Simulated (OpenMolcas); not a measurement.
# Pa⁴⁺ among point charges: CASSCF and CASPT2 levels and susceptibility

How does a field of 6 point charges split the states of Pa⁴⁺, and what χT follows?

Method: state-averaged CASSCF and CASPT2, spin-orbit coupling by RASSI with atomic mean-field integrals. Code: OpenMolcas 26.06.

### 1 The atom as given

| Item | Value |
| --- | --- |
| Species | Pa⁴⁺ (protactinium, Z = 91, 87 electrons) |
| Basis | ANO-RCC-VDZP [8s7p5d3f1g], 84 functions |
| Scalar Hamiltonian | DKH2, point nucleus |
| Inactive shells | 1s 2s 2p 3s 3p 3d 4s 4p 4d 4f 5s 5p 5d 6s 6p |
| Active space | 1 electron in 7 orbitals (5f) |
| Some configurations of this space | 5f |
| Orbitals | optimised for the highest spin of each parity, averaged over all roots |

The outer shells:

5f
```
5f [↑ ][  ][  ][  ][  ][  ][  ]
```

The ion sits among 6 point charges of -1.5 e arranged as a trigonal antiprism (D3d), 3.21 Å from the ion, with a polar angle of 60.2° against the regular 54.74°.

The work runs as a chain of OpenMolcas steps in one folder; each step below is one input file. Labels, J, g values, rates, χT and fits are worked out afterwards by a script from the matrices that RASSI stores. The input lists half of the charges; inversion (Group=XYZ) makes the rest.

### 2 GATEWAY and SEWARD: basis and integrals

a.inp

```
&GATEWAY
Coord
1

Pa 0.0 0.0 0.0
Basis=ANO-RCC-VDZP
Group=XYZ
NoMove
AngMom=0.0 0.0 0.0
AMFI
XField
3 Angstrom 0
0.000000 2.785782 1.594841 -1.500000
2.412558 -1.392891 1.594841 -1.500000
2.412558 1.392891 -1.594841 -1.500000
&SEWARD
```

Command:

```
$ OMP_NUM_THREADS=1 MOLCAS_MEM=2252 MOLCAS_PROJECT=a pymolcas a.inp > a.log
```

What it wrote:

```text
Basis set label: PA.ANO-RCC...8S7P5D3F1G.

      Electronic valence basis set:
      ------------------
      Associated Effective Charge  91.000000 au
      Associated Actual Charge     91.000000 au
      Nuclear Model: Point charge

      Shell  nPrim  nBasis  Cartesian Spherical Contaminant
         s      27       8        X
         p      24       7        X
         d      18       5                 X
         f      14       3                 X
         g       6       1                 X
                  Relativistic Douglas-Kroll-Hess integrals:
                    - DKH order of Hamiltonian: 2
                    - DKH order of Properties : 0
                  Atomic mean-field integrals
```

### 3 CASSCF: doublets of odd parity, 7 roots

a.inp

```
&RASSCF
FileOrb=start.orb
Symmetry=2
Spin=2
nActEl=1 0 0
Inactive=21 22
Ras2=0 7
CIRoot=7 7 1
SDav=7
CIMx=300
Iter=120 100
PrWF=0.3
OrbListing=Nothing
MaxOrb=0
>>> COPY $Project.JobIph JOB001
```

Command:

```
$ OMP_NUM_THREADS=1 MOLCAS_MEM=2252 MOLCAS_PROJECT=a pymolcas a.inp > a.log
```

start.orb holds the contracted functions of the basis, ordered by shell, or the orbitals of the step before.

What it wrote (excerpt; [...] marks lines left out):

```text
[...]
      Number of active orbitals                  7
[...]
      Spin quantum number                      0.5
[...]
      Active orbitals                            0   7
[...]
      Number of CSFs                             7
      Number of root(s) required                 7
[...]
      Convergence after  8 iterations
[...]
      Natural orbitals and occupation numbers for root  1
      sym 2:  -0.000000  -0.000000  -0.000000   1.000000  -0.000000  -0.000000  -0.000000
      Natural orbitals and occupation numbers for root  2
      sym 2:  -0.000000  -0.000000   1.000000   0.000000   0.000000  -0.000000   0.000000
      Natural orbitals and occupation numbers for root  3
      sym 2:  -0.000000   0.000000   0.000000  -0.000000   1.000000   0.000000  -0.000000
::    RASSCF root number  1 Total energy: -27181.36418657
::    RASSCF root number  2 Total energy: -27181.36305763
::    RASSCF root number  3 Total energy: -27181.36305763
::    RASSCF root number  4 Total energy: -27181.36045558
::    RASSCF root number  5 Total energy: -27181.36045558
::    RASSCF root number  6 Total energy: -27181.35899476
::    RASSCF root number  7 Total energy: -27181.35826119
```

### 4 RASSI: spin-orbit coupling between the states

a.inp

```
&RASSI
NrOfJobIphs=1 7
1 2 3 4 5 6 7
IphNames
JOB001
EJob
SpinOrbit
DIPRint=1.0
SOCoupling=1000.0
Subsets=2
Property=9
'ANGMOM' 1 'ANGMOM' 2 'ANGMOM' 3 'MLTPL  1' 1 'MLTPL  1' 2 'MLTPL  1' 3
'AMFI' 1 'AMFI' 2 'AMFI' 3
SOProperty=3
'ANGMOM' 1 'ANGMOM' 2 'ANGMOM' 3
```

What it wrote (excerpt; [...] marks lines left out):

```text
SPIN-FREE ENERGIES:
  (Shifted by EMIN (a.u.) =     -27181.3641865741)
 SF State       Relative EMIN(au)   Rel lowest level(eV)    D:o, cm**(-1)      L_eff
     1             0.0000000000        0.0000000000              0.0000         3.0
     2             0.0011289440        0.0307201315            247.7746         3.0
     3             0.0011289440        0.0307201315            247.7746         3.0
     4             0.0037309955        0.1015255592            818.8589         3.0
     5             0.0037309955        0.1015255592            818.8589         3.0
     6             0.0051918101        0.1412763492           1139.4706         3.0
     7             0.0059253830        0.1612378846           1300.4712         3.0
     Dipole printing threshold changed to   1.00000000E+00
Eigenvalues of complex Hamiltonian:
   -----------------------------------
  (Shifted by EMIN (a.u.) =     -27181.3641865741)
 SO State       Relative EMIN(au)   Rel lowest level(eV)    D:o, cm**(-1)     J-value
     1            -0.0158723601        0.0000000000              0.0000         2.4
     2            -0.0158723601        0.0000000000              0.0000         2.4
     3            -0.0137764388        0.0570329233            460.0015         2.1
     4            -0.0137764388        0.0570329233            460.0015         2.1
     5            -0.0115141035        0.1185942034            956.5268         1.2
     6            -0.0115141035        0.1185942034            956.5268         1.2
     7             0.0129913201        0.7854207490           6334.8456         3.4
     8             0.0129913201        0.7854207490           6334.8456         3.4
     9             0.0144485969        0.8250752718           6654.6809         3.2
    10             0.0144485969        0.8250752718           6654.6809         3.2
    11             0.0165027123        0.8809705999           7105.5071         2.6
[...]
```

These steps took 2.3 s in all on 1 thread, shared host.

Spin-free states, with their symmetry labels:

| state | degeneracy | E (cm-1) | free-ion L (%) |
| --- | --- | --- | --- |
| 2A2 | 1 | 0 | F (100) |
| 2E | 2 | 248 | F (100) |
| 2E | 2 | 819 | F (100) |
| 2A1 | 1 | 1139 | F (100) |
| 2A2 | 1 | 1300 | F (100) |

With spin-orbit coupling:

| E (cm-1) | Degeneracy | Label | 2S+1 | J | abs mJ (%) | g |
| --- | --- | --- | --- | --- | --- | --- |
| 0.0 | 2 | E1/2 | 2 | 2.50 | 1/2 (96) | 0.70 2.45 2.45 |
| 460.0 | 2 | E3/2 | 2 | 2.50 | 3/2 (100) | 0.00 0.00 2.64 |
| 956.5 | 2 | E1/2 | 2 | 2.50 | 5/2 (96) | 0.11 0.11 4.13 |
| 6335 | 2 | E1/2 | 2 | 3.50 | 1/2 (93) | 1.07 4.44 4.44 |
| 6655 | 2 | E3/2 | 2 | 3.50 | 3/2 (100) | 0.00 0.00 3.36 |
| 7106 | 2 | E1/2 | 2 | 3.50 | 5/2 (95) | 0.72 0.72 5.21 |
| 7447 | 2 | E1/2 | 2 | 3.50 | 7/2 (95) | 0.84 0.84 7.57 |

Principal g values are given for doublets only; a zero marks a field direction without first-order Zeeman splitting.

Powder χT (cm³ K/mol): 0.39 at 2 K, 0.40 at 5 K, 0.40 at 10 K, 0.41 at 20 K, 0.45 at 50 K, 0.51 at 100 K, 0.56 at 150 K, 0.60 at 200 K, 0.64 at 250 K, 0.67 at 300 K.

### 5 CASPT2: IPEA 0.25, imaginary shift 0.1 (closed shells correlated: 6s 6p)

a.inp

```
>>> COPY JOB001 $Project.JobIph
&CASPT2
Multistate=7 1 2 3 4 5 6 7
NoMult
Frozen=20 19
IPEA=0.25
Imaginary=0.1
MaxIter=60
WThr=0.0 0.3 0.05
PrWF=0.5
NoMix
```

What it wrote:

```text
Orbital specifications:
      -----------------------

      Symmetry species                           1   2
                                                ag  au
      Frozen orbitals                           20  19
      Inactive orbitals                          1   3
      Active orbitals                            0   7
      Secondary orbitals                        21  13
      Deleted orbitals                           0   0
      Number of basis functions                 42  42
Type of calculation                        SS-CASPT2
      Fock operator                              state-specific
      IPEA shift                                 0.25
      Real shift                                 0.00
      Imaginary shift                            0.10
      The input orbitals will be transformed to quasi-canonical
Reference energy:      -27181.3641865741
      E2 (Non-variational):      -0.1522572787
      Shift correction:          -0.0001566295
      E2 (Variational):          -0.1524139082
      Total energy:          -27181.5166004823
      Residual norm:              0.0000000906
      Reference weight:           0.95523
      Contributions to the CASPT2 correlation energy
      Active & Virtual Only:         -0.0000000001
      One Inactive Excited:          -0.0325664956
      Two Inactive Excited:          -0.1196907831
Reference energy:      -27181.3630576301
      E2 (Non-variational):      -0.1530467865
      Shift correction:          -0.0001624350
      E2 (Variational):          -0.1532092215
      Total energy:          -27181.5162668515
      Residual norm:              0.0000001050
      Reference weight:           0.95457
      Contributions to the CASPT2 correlation energy
      Active & Virtual Only:         -0.0000000000
      One Inactive Excited:          -0.0333750739
      Two Inactive Excited:          -0.1196717126
::    CASPT2 Root  1     Total energy: -27181.51660048
::    CASPT2 Root  2     Total energy: -27181.51626685
::    CASPT2 Root  3     Total energy: -27181.51625509
::    CASPT2 Root  4     Total energy: -27181.51341654
::    CASPT2 Root  5     Total energy: -27181.51342177
::    CASPT2 Root  6     Total energy: -27181.51049039
::    CASPT2 Root  7     Total energy: -27181.51021409
```

This run: 2 s of run time, 1 thread, shared host.

SS-CASPT2: lowest energy less the reference's lowest, -0.1524 hartree; reference weights 0.955 to 0.956.

States without spin-orbit coupling:

| state | degeneracy | E (cm-1) | free-ion L (%) |
| --- | --- | --- | --- |
| 2A2 | 1 | 0 | F (100) |
| 2E | 2 | 75 | F (100) |
| 2E | 2 | 698 | F (100) |
| 2A1 | 1 | 1341 | F (100) |
| 2A2 | 1 | 1402 | F (100) |

With spin-orbit coupling:

```json
{"E (cm-1)": "0", "Degeneracy": "2", "Label": "E1/2", "2S+1": "2", "J": "2.50", "abs mJ (%)": "1/2 (97)", "g": "0.71 2.48 2.48"}
{"E (cm-1)": "410", "Degeneracy": "2", "Label": "E3/2", "2S+1": "2", "J": "2.50", "abs mJ (%)": "3/2 (100)", "g": "0.00 0.00 2.64"}
{"E (cm-1)": "1150", "Degeneracy": "2", "Label": "E1/2", "2S+1": "2", "J": "2.50", "abs mJ (%)": "5/2 (97)", "g": "0.08 0.08 4.19"}
{"E (cm-1)": "6350", "Degeneracy": "2", "Label": "E1/2", "2S+1": "2", "J": "3.50", "abs mJ (%)": "1/2 (93)", "g": "0.99 4.44 4.44"}
{"E (cm-1)": "6590", "Degeneracy": "2", "Label": "E3/2", "2S+1": "2", "J": "3.50", "abs mJ (%)": "3/2 (100)", "g": "0.00 0.00 3.35"}
{"E (cm-1)": "7130", "Degeneracy": "2", "Label": "E1/2", "2S+1": "2", "J": "3.50", "abs mJ (%)": "5/2 (95)", "g": "0.18 0.18 5.30"}
{"E (cm-1)": "7680", "Degeneracy": "2", "Label": "E1/2", "2S+1": "2", "J": "3.50", "abs mJ (%)": "7/2 (97)", "g": "0.30 0.30 7.79"}
```

Powder χT (cm³ K/mol): 0.40 at 2 K, 0.41 at 5 K, 0.41 at 10 K, 0.43 at 20 K, 0.46 at 50 K, 0.53 at 100 K, 0.58 at 150 K, 0.62 at 200 K, 0.66 at 250 K, 0.68 at 300 K.

### 6 The methods side by side

A. CASSCF
B. SS-CASPT2, IPEA 0.25, imaginary shift 0.1 (closed shells correlated: 6s 6p)

| method | ground state | first state of that spin (cm-1) | first gap with spin-orbit (cm-1) | χT at 300 K |
| --- | --- | --- | --- | --- |
| A | 2A2 | 2E 247.8 | 460.0 | 0.67 |
| B | 2A2 | 2E 74.51 | 413.3 | 0.68 |

### 7 Summary of results

| quantity | value |
| --- | --- |
| method | SS-CASPT2, IPEA 0.25, imaginary shift 0.1 (closed shells correlated: 6s 6p) |
| spin-free ground state | 2A2, 1-fold in its orbital part |
| first state of the same spin within the active space | 2E at 74.5 cm⁻¹ |
| lowest level | 2-fold E1/2, g = 0.71, 2.48, 2.48 |
| next level | 413.3 cm⁻¹ |
| χT at 300 K | 0.68 cm³ K/mol |
| effective moment at 300 K | 2.33 μB |

Cost by method:

| method | time of its own steps | time with the reference |
| --- | --- | --- |
| A. CASSCF | 2.3 s | 2.3 s |
| B. SS-CASPT2, IPEA 0.25, imaginary shift 0.1, +6s 6p | 2 s | 4.3 s |

Times are of one thread on a shared host.

**Reading.** The spin-free ground state (2A2) comes to 100 % from free-ion F terms and keeps the highest spin of the shell. This is an electrostatic model: the charges have no orbitals.
